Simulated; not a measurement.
# Rb2NiF6: a trial structure relaxed, part 4 of 4

Where does Rb2NiF6 go from the start given, structure reported for this formula (Fm-3m, No. 225)?

DFT PBE, scalar-relativistic, plane waves, PAW. The steps go on from the part before.

**5. Variant: basis.precision f64, mp_grid.grid [5, 5, 5], dispersion d4, eigensolver.kind davidson**

The input, input.yaml:

```yaml
crystal:
  lattice:
    - [0.0, 4.3053175735, 4.3053175735]
    - [4.3053175735, 0.0, 4.3053175735]
    - [4.3053175735, 4.3053175735, 0.0]
  atoms:
    - { symbol: Rb, position: [0.25, 0.25, 0.25] }
    - { symbol: Rb, position: [0.75, 0.75, 0.75] }
    - { symbol: Ni, position: [0.0, 0.0, 0.0] }
    - { symbol: F, position: [0.7900748472, 0.2099251528, 0.2099251528] }
    - { symbol: F, position: [0.2099251528, 0.7900748472, 0.2099251528] }
    - { symbol: F, position: [0.2099251528, 0.7900748472, 0.7900748472] }
    - { symbol: F, position: [0.7900748472, 0.2099251528, 0.7900748472] }
    - { symbol: F, position: [0.2099251528, 0.2099251528, 0.7900748472] }
    - { symbol: F, position: [0.7900748472, 0.7900748472, 0.2099251528] }
basis:
  ecutwfc: 420
  precision: f64
kpoints:
  mp_grid: { grid: [5, 5, 5] }
hamiltonian:
  xc: pbe
  dispersion: d4
scf:
  occupations: { method: gaussian, width: 0.02 }
  eigensolver: { kind: davidson }
output:
  forces: true
  eigenvalues: true
  stress: true
relax:
  adjacent_minimum: "off"
  f_tol: 0.01
  max_steps: 80
  cell: { stress_tol: 0.05 }
```

On the command line:

```sh
dft run input.yaml --threads 1 --pin off --max-ram 2560MiB --backend cpu --events-out ev --progress --plain --runs-dir out
```

The log of the run:

```text
Warning: RAYON_NUM_THREADS=1 ignored (pool sized by the plan → 1); use --threads N
The last accepted step is kept in <dir> (removed where the run ends without a failure and the disk answers)
Engine: dft, aarch64-unknown-linux-gnu
Pseudopotentials: kind: paw
Pseudopotential: Rb, paw, valence charge 9, recommended cutoff 420 eV (normal), Rb.paw
Pseudopotential: Ni, paw, valence charge 18, recommended cutoff 420 eV (normal), Ni.paw
Pseudopotential: F, paw, valence charge 7, recommended cutoff 420 eV (normal), F.paw
Functional definition: PBE
  parameter kappa = 0.804
  parameter beta = 0.06672455060314922
  exchange = pbe_x(kappa = kappa, mu = beta*pi^2/3)
  correlation = pbe_c(beta = beta)
Crystal: 9 atoms, lattice volume = 159.605 Å³
Basis set: ecut = 420 eV, 3119 PW (Γ), exchange–correlation on 90×90×90 points (8 copies of the dense FFT grid, shifted against one another)
Bands: 48, of which v1, the nominal top of the filled ones, is band 39 counted from 1 (38 counted from 0)
Symmetry: 48 space group operations
Space group: Fm-3m (ITA 225), of the structure as read, at distance tolerance 5.4e-5 Å
k-points: 10 of 125
Non-local potential: Rb, projectors of the file, l = 0: 3, l = 1: 2, l = 2: 2
Non-local potential: Ni, projectors of the file, l = 0: 3, l = 1: 2, l = 2: 3, l = 3: 1
Non-local potential: F, projectors of the file, l = 0: 2, l = 1: 2, l = 2: 1
PAW form: soft (Blöchl's): semilocal exchange-correlation on the pseudo side does not see the compensation charge
PAW one-centre angular grid: Rb, 110 points (default); XC on 64 Gauss nodes
PAW one-centre angular grid: Ni, 590 points (default); XC on 64 Gauss nodes
PAW one-centre angular grid: F, 110 points (default); XC on 64 Gauss nodes
Initial density: superposition of atomic densities (neutral atoms: chi_scale 0, normalization atom), corrected by the library's trained network
Initial wavefunctions: pseudopotential atomic-orbital guess
Functional: x = pbe(κ = 0.804, μ = 0.2195149727645171), c = pbe(β = 0.06672455060314922)
SCF iter   1: F=—  HF=-17228.740019 eV  |F-HF|=—  |Δ(HF+E_count)|=         —  Δρ=1.79e-3  dr2=1.17e-3  ethr=1.77e-3  ⟨swp⟩=15.4  Hψ=2318  notcnv=2
preconditioner: auto → Resta (q_TF=auto, 2.421 Å⁻¹)  ε∞=3.5  [insulator: Δε(μ)=1.833 eV  Ē_g=15.564 eV  σ=0.020 eV  W_gap=1.00  n_scr=50 (ndim 8)  ℏωp=24.6 eV  f_vac=0.211  D(μ)=0.00/eV (n_scr^D=0)  ε∞_Penn≈3.5]
SCF iter   2: F=—  HF=-17228.742784 eV  |F-HF|=—  |Δ(HF+E_count)|=   2.77e-3  Δρ=1.27e-3  dr2=9.54e-4  ethr=1.49e-6  ⟨swp⟩=6.6  Hψ=1832  notcnv=0  defer=13
SCF iter   3: F=—  HF=-17228.743174 eV  |F-HF|=—  |Δ(HF+E_count)|=   3.89e-4  Δρ=1.36e-3  dr2=2.06e-3  ethr=1.22e-6  ⟨swp⟩=4.3  Hψ=1078  notcnv=0  defer=4  recentre
iter 4 solved again at ethr=4.02e-8 eV; its pass at ethr=1.22e-6 eV (dr2=3.14e-5 eV) is discarded
SCF iter   4: F=—  HF=-17228.743029 eV  |F-HF|=—  |Δ(HF+E_count)|=   1.45e-4  Δρ=2.24e-4  dr2=3.07e-5  ethr=4.02e-8  ⟨swp⟩=3.1  Hψ=1902  notcnv=0  defer=1
SCF iter   5: F=—  HF=-17228.743058 eV  |F-HF|=—  |Δ(HF+E_count)|=   2.97e-5  Δρ=9.71e-5  dr2=1.57e-5  ethr=3.93e-8  ⟨swp⟩=3.1  Hψ=979  notcnv=0  defer=1
SCF iter   6: F=—  HF=-17228.743058 eV  |F-HF|=—  |Δ(HF+E_count)|=   6.73e-7  Δρ=3.15e-5  dr2=1.25e-6  ethr=2.01e-8  ⟨swp⟩=3.1  Hψ=905  notcnv=0  defer=1
SCF iter   7: F=—  HF=-17228.743058 eV  |F-HF|=—  |Δ(HF+E_count)|=   8.93e-8  Δρ=1.47e-5  dr2=1.71e-7  ethr=1.60e-9  ⟨swp⟩=3.1  Hψ=1059  notcnv=0  defer=1
SCF iter   8: F=-17228.743058 eV  HF=-17228.743058 eV  |F-HF|=7.31e-9  |Δ(HF+E_count)|=   4.95e-8  Δρ=4.33e-6  dr2=1.04e-8  ethr=2.19e-10  ⟨swp⟩=3.1  Hψ=955  notcnv=0  defer=1
SCF 1 converged in 8 iterations: F = -17228.743058 eV  dr2 = 1.04e-8
  Residual-converged pass: ⟨swp⟩=3.0  Hψ=1142  notcnv=0  max |occ|·‖R‖ = 6.2e-6 eV (tolerance 6.7e-6 eV)  dr2=9.88e-9  dr2_onsite=3.33e-9  max |Δocc| = 0.0e0
relax step   1: F+E_penalty+E_count = -17228.74305765 eV  Δ(F+E_penalty+E_count) = +0.000e0 eV  max|allowed force component| = 5.398e-3 eV/Å  Δτ_max = 0.0000 Å  P = -0.332 GPa  Ω = 159.605 Å³  (8 SCF iters, dr2 threshold 1.00e-7 eV, accepted)
Crystal: 9 atoms, lattice volume = 156.337 Å³
Initial density: handed on by an earlier stage of this run
Initial wavefunctions: those handed on with the density
iter 1 solved again at ethr=7.33e-5 eV; its pass at ethr=1.00e-1 eV (dr2=5.72e-2 eV) is discarded
SCF iter   1: F=—  HF=-17228.760930 eV  |F-HF|=—  |Δ(HF+E_count)|=         —  Δρ=6.98e-3  dr2=5.24e-2  ethr=7.33e-5  ⟨swp⟩=5.0  Hψ=2374  notcnv=0
preconditioner: auto → Resta (q_TF=auto, 2.430 Å⁻¹)  ε∞=3.5  [insulator: Δε(μ)=1.823 eV  Ē_g=15.631 eV  σ=0.020 eV  W_gap=1.00  n_scr=26 (ndim 8)  ℏωp=24.8 eV  f_vac=0.200  D(μ)=0.00/eV (n_scr^D=0)  ε∞_Penn≈3.5]
SCF iter   2: F=—  HF=-17228.772272 eV  |F-HF|=—  |Δ(HF+E_count)|=   1.13e-2  Δρ=1.18e-2  dr2=1.37e-1  ethr=6.71e-5  ⟨swp⟩=4.0  Hψ=1171  notcnv=0  recentre
iter 3 solved again at ethr=4.63e-6 eV; its pass at ethr=6.71e-5 eV (dr2=3.61e-3 eV) is discarded
SCF iter   3: F=—  HF=-17228.755507 eV  |F-HF|=—  |Δ(HF+E_count)|=   1.68e-2  Δρ=2.55e-3  dr2=3.66e-3  ethr=4.63e-6  ⟨swp⟩=2.0  Hψ=1970  notcnv=0
SCF iter   4: F=—  HF=-17228.755203 eV  |F-HF|=—  |Δ(HF+E_count)|=   3.04e-4  Δρ=4.77e-4  dr2=2.48e-4  ethr=4.63e-6  ⟨swp⟩=3.7  Hψ=911  notcnv=0
SCF iter   5: F=—  HF=-17228.755177 eV  |F-HF|=—  |Δ(HF+E_count)|=   2.56e-5  Δρ=1.88e-4  dr2=6.28e-5  ethr=3.17e-7  ⟨swp⟩=3.4  Hψ=1079  notcnv=0  defer=1
SCF iter   6: F=—  HF=-17228.755169 eV  |F-HF|=—  |Δ(HF+E_count)|=   8.72e-6  Δρ=1.27e-4  dr2=1.98e-5  ethr=8.05e-8  ⟨swp⟩=2.6  Hψ=897  notcnv=0
SCF iter   7: F=—  HF=-17228.755166 eV  |F-HF|=—  |Δ(HF+E_count)|=   2.24e-6  Δρ=2.94e-5  dr2=1.18e-6  ethr=2.54e-8  ⟨swp⟩=2.9  Hψ=899  notcnv=0
SCF iter   8: F=-17228.755166 eV  HF=-17228.755166 eV  |F-HF|=1.65e-8  |Δ(HF+E_count)|=   8.92e-8  Δρ=4.49e-6  dr2=2.61e-8  ethr=1.52e-9  ⟨swp⟩=3.8  Hψ=989  notcnv=0
SCF 2 converged in 8 iterations: F = -17228.755166 eV  dr2 = 2.61e-8
  Residual-converged pass: ⟨swp⟩=4.0  Hψ=1297  notcnv=0  max |occ|·‖R‖ = 1.1e-5 eV (tolerance 1.1e-5 eV)  dr2=2.80e-8  dr2_onsite=3.93e-9  max |Δocc| = 0.0e0
relax step   2: F+E_penalty+E_count = -17228.75516620 eV  Δ(F+E_penalty+E_count) = -1.211e-2 eV  max|allowed force component| = 8.667e-3 eV/Å  Δτ_max = 0.0124 Å  P = +0.103 GPa  Ω = 156.337 Å³  energy of the carried Pulay correction = +9.847e-3 eV  (8 SCF iters, dr2 threshold 2.76e-7 eV, accepted)
Crystal: 9 atoms, lattice volume = 157.226 Å³
iter 1 solved again at ethr=6.39e-6 eV; its pass at ethr=1.00e-1 eV (dr2=4.98e-3 eV) is discarded
SCF iter   1: F=—  HF=-17228.753292 eV  |F-HF|=—  |Δ(HF+E_count)|=         —  Δρ=1.94e-3  dr2=4.06e-3  ethr=6.39e-6  ⟨swp⟩=5.0  Hψ=2369  notcnv=0
preconditioner: auto → Resta (q_TF=auto, 2.427 Å⁻¹)  ε∞=3.5  [insulator: Δε(μ)=1.821 eV  Ē_g=15.627 eV  σ=0.020 eV  W_gap=1.00  n_scr=26 (ndim 8)  ℏωp=24.8 eV  f_vac=0.203  D(μ)=0.00/eV (n_scr^D=0)  ε∞_Penn≈3.5]
SCF iter   2: F=—  HF=-17228.754166 eV  |F-HF|=—  |Δ(HF+E_count)|=   8.74e-4  Δρ=3.30e-3  dr2=1.07e-2  ethr=5.20e-6  ⟨swp⟩=4.0  Hψ=1110  notcnv=0  recentre
iter 3 solved again at ethr=3.96e-7 eV; its pass at ethr=5.20e-6 eV (dr2=3.09e-4 eV) is discarded
SCF iter   3: F=—  HF=-17228.752872 eV  |F-HF|=—  |Δ(HF+E_count)|=   1.29e-3  Δρ=7.25e-4  dr2=3.13e-4  ethr=3.96e-7  ⟨swp⟩=2.0  Hψ=1901  notcnv=0
SCF iter   4: F=—  HF=-17228.752844 eV  |F-HF|=—  |Δ(HF+E_count)|=   2.78e-5  Δρ=1.51e-4  dr2=2.31e-5  ethr=3.96e-7  ⟨swp⟩=3.0  Hψ=880  notcnv=0
SCF iter   5: F=—  HF=-17228.752844 eV  |F-HF|=—  |Δ(HF+E_count)|=   3.04e-7  Δρ=5.46e-5  dr2=5.42e-6  ethr=2.97e-8  ⟨swp⟩=3.0  Hψ=949  notcnv=0
SCF iter   6: F=—  HF=-17228.752843 eV  |F-HF|=—  |Δ(HF+E_count)|=   8.72e-7  Δρ=3.75e-5  dr2=1.73e-6  ethr=6.94e-9  ⟨swp⟩=2.8  Hψ=879  notcnv=0
SCF iter   7: F=—  HF=-17228.752843 eV  |F-HF|=—  |Δ(HF+E_count)|=   2.19e-7  Δρ=9.10e-6  dr2=1.11e-7  ethr=2.22e-9  ⟨swp⟩=3.0  Hψ=901  notcnv=0
SCF iter   8: F=-17228.752843 eV  HF=-17228.752843 eV  |F-HF|=1.81e-9  |Δ(HF+E_count)|=   1.16e-8  Δρ=1.29e-6  dr2=2.64e-9  ethr=1.43e-10  ⟨swp⟩=3.4  Hψ=985  notcnv=0
SCF 3 converged in 8 iterations: F = -17228.752843 eV  dr2 = 2.64e-9
  Residual-converged pass: ⟨swp⟩=3.9  Hψ=1260  notcnv=0  max |occ|·‖R‖ = 3.4e-6 eV (tolerance 3.4e-6 eV)  dr2=3.04e-9  dr2_onsite=2.41e-10  max |Δocc| = 0.0e0
relax step   3: F+E_penalty+E_count = -17228.75284295 eV  Δ(F+E_penalty+E_count) = +2.323e-3 eV  max|allowed force component| = 3.098e-3 eV/Å  Δτ_max = 0.0035 Å  P = -0.012 GPa  Ω = 157.226 Å³  energy of the carried Pulay correction = +7.149e-3 eV  (8 SCF iters, dr2 threshold 2.65e-8 eV, accepted)
[... 13 lines left out ...]
relax step   4: F+E_penalty+E_count = -17228.74679460 eV  Δ(F+E_penalty+E_count) = +6.048e-3 eV  max|allowed force component| = 3.455e-3 eV/Å  Δτ_max = 0.0000 Å  P = -0.101 GPa  Ω = 157.226 Å³  stress off target by 1.01e-1 GPa  SCF on the basis re-selected at this cell (its energy is not comparable with the rows above)  (6 SCF iters)
[... 15 lines left out ...]
relax step   5: F+E_penalty+E_count = -17228.74871065 eV  Δ(F+E_penalty+E_count) = -1.916e-3 eV  max|allowed force component| = 4.156e-3 eV/Å  Δτ_max = 0.0022 Å  P = -0.024 GPa  Ω = 156.640 Å³  energy of the carried Pulay correction = +1.736e-3 eV  (8 SCF iters, dr2 threshold 2.58e-8 eV, accepted)
iter 1 solved again at ethr=1.06e-5 eV; its pass at ethr=1.00e-1 eV (dr2=8.23e-3 eV) is discarded
SCF iter   1: F=—  HF=-17228.746809 eV  |F-HF|=—  |Δ(HF+E_count)|=         —  Δρ=3.82e-5  dr2=3.33e-7  ethr=1.06e-5  ⟨swp⟩=17.0  Hψ=4082  notcnv=2
eigensolver tolerance schedule: the retry pair's looser diagonalisation over-reported the residual by 24726.48 of it (diagonalisation noise at an unbounded share of the residual, at the tolerance the schedule requests for it); recorded, not acted on — ethr = c·dr2/N_el stays at c = 1.0e-1
preconditioner: auto → Resta (q_TF=auto, 2.429 Å⁻¹)  ε∞=3.5  [insulator: Δε(μ)=1.821 eV  Ē_g=15.638 eV  σ=0.020 eV  W_gap=1.00  n_scr=26 (ndim 8)  ℏωp=24.8 eV  f_vac=0.201  D(μ)=0.00/eV (n_scr^D=0)  ε∞_Penn≈3.5]
SCF iter   2: F=—  HF=-17228.746822 eV  |F-HF|=—  |Δ(HF+E_count)|=   1.36e-5  Δρ=1.67e-5  dr2=7.03e-8  ethr=4.27e-10  ⟨swp⟩=6.0  Hψ=2009  notcnv=0
SCF iter   3: F=—  HF=-17228.746823 eV  |F-HF|=—  |Δ(HF+E_count)|=   6.01e-8  Δρ=5.46e-6  dr2=9.09e-9  ethr=9.01e-11  ⟨swp⟩=2.6  Hψ=880  notcnv=0
SCF iter   4: F=—  HF=-17228.746823 eV  |F-HF|=—  |Δ(HF+E_count)|=   9.95e-9  Δρ=5.19e-6  dr2=2.84e-8  ethr=1.17e-11  ⟨swp⟩=4.0  Hψ=1144  notcnv=0  recentre
iter 5 solved again at ethr=1.00e-12 eV; its pass at ethr=1.17e-11 eV (dr2=3.43e-10 eV) is discarded
SCF iter   5: F=—  HF=-17228.746823 eV  |F-HF|=—  |Δ(HF+E_count)|=   3.43e-9  Δρ=5.97e-7  dr2=3.42e-10  ethr=1.98e-12 (applied; sched 1.00e-12)  ⟨swp⟩=2.0  Hψ=1860  notcnv=0
iter 6 closing phase opened: the close's accurate solve read dr2=9.42e-11 eV against 9.00e-11 eV; the close is withheld, and while its budget lasts the loop goes on, solving accurately
SCF iter   6: F=-17228.746823 eV  HF=-17228.746823 eV  |F-HF|=5.82e-11  |Δ(HF+E_count)|=  2.18e-11  Δρ=2.92e-7  dr2=8.12e-11  ethr=1.98e-12 (applied; sched 1.00e-12)  ⟨swp⟩=2.0  Hψ=2101  notcnv=0
SCF iter   7: F=—  HF=-17228.746823 eV  |F-HF|=—  |Δ(HF+E_count)|=  7.28e-12  Δρ=3.05e-7  dr2=9.42e-11  ethr=1.09e-12 (applied; sched 1.00e-12)  ⟨swp⟩=1.0  Hψ=480  notcnv=0
SCF iter   8: F=-17228.746823 eV  HF=-17228.746823 eV  |F-HF|=0.00e0  |Δ(HF+E_count)|=  1.46e-11  Δρ=7.40e-8  dr2=5.87e-12  ethr=2.80e-12 (applied; sched 1.00e-12)  ⟨swp⟩=3.0  Hψ=1226  notcnv=0
SCF 6 converged in 8 iterations: F = -17228.746823 eV  dr2 = 5.87e-12
  Residual-converged pass: the last iteration was solved by the pass's rule, and is the pass (adopted: true)  max |occ|·‖R‖ = 1.8e-7 eV (tolerance 2.0e-7 eV)  dr2=5.87e-12  dr2_onsite=6.47e-13
relax step   6: F+E_penalty+E_count = -17228.74682254 eV  Δ(F+E_penalty+E_count) = +1.888e-3 eV  max|allowed force component| = 4.260e-3 eV/Å  Δτ_max = 0.0000 Å  P = -0.037 GPa  Ω = 156.640 Å³  stress off target by 3.69e-2 GPa  SCF on the basis re-selected at this cell (its energy is not comparable with the rows above)  (8 SCF iters)
basis re-selected at this cell: Δ(F+E_penalty+E_count) = +1.888e-3 eV, ΔP = -0.013 GPa vs the last step (what re-selecting the basis moved, of the pressure what is left beyond the Pulay correction that the steps carried, after the strain that the cell walked since its last selection, with what the two solves' SCF thresholds leave and, on support functions, any second-order correction that the steps lacked; it is no measure of the basis error at this ecutwfc). This SCF's stress stands 3.69e-2 GPa from its target on what of the cell is left free (relax.cell.stress_tol is 5.00e-2 GPa) and its largest allowed force component is 4.26e-3 eV/Å (relax.f_tol is 1.00e-2 eV/Å): within both
SCF converged after 8 iterations
Free energy (F): -17228.746823 eV
Harris-Foulkes:  -17228.746823 eV  (|F-HF|=0.00e0)
Internal energy: -17228.746823 eV  (E = F + TS)
E sigma→0 (E₀):  -17228.746823 eV
Fermi energy:    2.124351 eV
--- Per-component energies (eV) ---
  E_band       = -996.946357
  E_kinetic    = 1894.705849
  E_local      = -12169.561085  (includes V_loc(G=0)·N_el)
  E_nonlocal   = 1408.847919
  E_hartree    = 4915.915180
  E_xc         = -824.521888
  E_vxc        = -996.340889  (∫ρ·V_xc dr)
  E_paw        = -8052.784194  (= ΣΔE_a)
  E_vpaw       = -966.441747  (= ΣTr[D̂ρ^β])
  E_aug_tail   = 0.013244  (compensation charges beyond the density's cutoff)
  E_ewald      = -4400.655436
  E_disp       = -0.706411  (pairwise vdW)
  E_smearing   = -0.000000  (= −TS)
  E_closure    = -0.000000  (closes the sum)
  Σ components = -17228.746823   (vs F -17228.746823, Δ=0.00e0)
--- Forces (eV/Å), atoms counted from 1 ---
  atom   1  Rb     0.00000000     0.00000000     0.00000000
  atom   2  Rb    -0.00000000    -0.00000000    -0.00000000
  atom   3  Ni     0.00000000    -0.00000000     0.00000000
  atom   4  F     -0.00425967    -0.00000000    -0.00000000
  atom   5  F     -0.00000000    -0.00425967    -0.00000000
  atom   6  F      0.00425967     0.00000000     0.00000000
  atom   7  F      0.00000000     0.00425967     0.00000000
  atom   8  F     -0.00000000     0.00000000    -0.00425967
  atom   9  F      0.00000000    -0.00000000     0.00425967
  max |Σ_I F_I| component: 6.49e-18 eV/Å
--- Stress (GPa, compression-positive) ---
       -0.036919      -0.000000      -0.000000
       -0.000000      -0.036919      -0.000000
       -0.000000      -0.000000      -0.036919
  P = ⅓ Tr σ = -0.0369 GPa (-0.369 kbar)
--- Band table (eV; the first three rows and the last of 10) ---
  k-point 0: bands = ["-102.6662", "-62.9966", "-62.9966", "-62.9966", "-21.4587", "-21.3634", "-19.7652", "-19.1605", "-19.1605", "-19.1605", "-19.0656", "-19.0656", "-5.7791", "-5.7791", "-5.7791", "-5.5082", "-5.5082", "-5.5082", "-3.0554", "-3.0136", "-3.0136", "-2.0895", "-2.0895", "-2.0895", "-1.6061", "-1.6061", "-1.6061", "0.0264", "0.0264", "0.0264", "0.1938", "0.1938", "0.1938", "0.6533", "0.6533", "0.6533", "1.1850", "1.1850", "1.1850", "3.2583", "3.2583", "8.2763", "10.7657", "10.7657", "11.4755", "11.4755", "11.4755", "13.6192"]
  k-point 1: bands = ["-102.6661", "-62.9966", "-62.9966", "-62.9966", "-21.4441", "-21.3676", "-19.7777", "-19.1655", "-19.1577", "-19.1577", "-19.0690", "-19.0690", "-5.7377", "-5.7377", "-5.6919", "-5.5159", "-5.5159", "-5.4791", "-3.0283", "-3.0283", "-2.9981", "-2.1704", "-2.1137", "-2.1137", "-1.6790", "-1.5724", "-1.5724", "-0.0077", "-0.0077", "0.0468", "0.0515", "0.1778", "0.1778", "0.6196", "0.6196", "0.6314", "1.1556", "1.1873", "1.1873", "3.2319", "3.2319", "8.7030", "11.0228", "11.0228", "11.3776", "11.7443", "11.7443", "13.4365"]
  k-point 2: bands = ["-102.6661", "-62.9966", "-62.9966", "-62.9966", "-21.4118", "-21.3828", "-19.7984", "-19.1736", "-19.1527", "-19.1527", "-19.0751", "-19.0751", "-5.6467", "-5.6467", "-5.5514", "-5.5514", "-5.5247", "-5.4454", "-3.0520", "-3.0520", "-2.9013", "-2.3108", "-2.1547", "-2.1547", "-1.8016", "-1.5184", "-1.5184", "-0.1713", "-0.0600", "-0.0600", "0.0822", "0.1537", "0.1537", "0.5602", "0.5602", "0.5920", "1.1076", "1.1905", "1.1905", "3.1906", "3.1906", "9.7286", "10.8688", "11.6638", "11.6638", "12.2425", "12.2425", "13.0728"]
  k-point 9: bands = ["-102.6661", "-62.9966", "-62.9966", "-62.9966", "-21.3989", "-21.3844", "-19.8121", "-19.1707", "-19.1591", "-19.1516", "-19.0839", "-19.0702", "-5.6352", "-5.5871", "-5.5826", "-5.5086", "-5.4362", "-5.4117", "-3.1079", "-3.0409", "-2.8328", "-2.3292", "-2.2637", "-2.1917", "-1.6718", "-1.6126", "-1.5497", "-0.1261", "-0.0684", "-0.0305", "-0.0073", "0.0108", "0.1025", "0.4970", "0.5452", "0.5916", "1.1060", "1.1592", "1.2100", "3.0868", "3.2148", "10.4152", "11.1094", "11.3548", "11.7592", "12.0745", "12.3907", "12.7973"]
--- Relaxed structure (4 steps of the walk, 4 accepted, 2 SCFs on fresh bases) ---
  F+E_penalty+E_count = -17228.74682254 eV   max|allowed force component| = 4.260e-3 eV/Å   (the final SCF, on the basis selected at the relaxed cell)
  cell:  # Å, volume = 156.6396 Å³
    - [-2.133687038775028e-34, 4.278490159278458, 4.278490159278458]
    - [4.278490159278458, -6.184109728986952e-34, 4.278490159278458]
    - [4.278490159278458, 4.278490159278458, 2.1695138733813244e-35]
  atoms:
    - { symbol: Rb, position: [0.24999999999999997, 0.24999999999999997, 0.24999999999999997] }
    - { symbol: Rb, position: [0.75, 0.75, 0.75] }
    - { symbol: Ni, position: [-7.275048950352581e-20, 5.036572350244093e-20, 5.0365723502440925e-20] }
    - { symbol: F, position: [0.7887858977274085, 0.21121410227259146, 0.21121410227259146] }
    - { symbol: F, position: [0.21121410227259146, 0.7887858977274085, 0.21121410227259146] }
    - { symbol: F, position: [0.2112141022725914, 0.7887858977274085, 0.7887858977274085] }
    - { symbol: F, position: [0.7887858977274085, 0.2112141022725914, 0.7887858977274085] }
    - { symbol: F, position: [0.2112141022725915, 0.2112141022725915, 0.7887858977274084] }
    - { symbol: F, position: [0.7887858977274085, 0.7887858977274085, 0.2112141022725914] }
```

Run time: 51 s. Hardware: 1 thread of Arm Neoverse V1, shared host; peak memory 0.43 GiB.

```tsv
run	ending	energy change	pressure (GPa)	gap (eV)	force (eV/Å)	cycles	time
step 4	converged	0	0.0	1.80	0.00	-	77 s
variant	converged	-77.3 meV/atom (dispersion and other settings together)	0.0	1.82	0.00	-	51 s
```

Changing the arithmetic precision, k-point mesh, dispersion term and solver moves the energy by -77.3 meV/atom, and the final volume goes from 162.06 to 156.64 Å³. Cost: 51 s against 77 s.

**6. Results**

What follows sums up all 4 parts. Changes of volume or cell count from the first structure of part 1.

Formation energies count from the elements, computed with the same settings in runs not shown here.

```
                          quantity                                                                      value
               cell (conventional)  a = 8.655 Å, b = 8.655 Å, c = 8.655 Å, α = 90.00°, β = 90.00°, γ = 90.00°
                       space group                                                            Fm-3m (No. 225)
                            volume                                                              18.01 Å³/atom
                   gap on the mesh                                                                    1.80 eV
formation energy from the elements                                                             -2.230 eV/atom
```

**Reading.** The space group stayed Fm-3m, and from the first guess the volume went from 16.83 to 18.01 Å³/atom. With -2.23 eV/atom it lies under the elements, which doesn't yet make it stable against other compounds of them.

These are semilocal Kohn-Sham gaps, which aren't the measured quantity. Such gaps usually fall short of the measured ones.
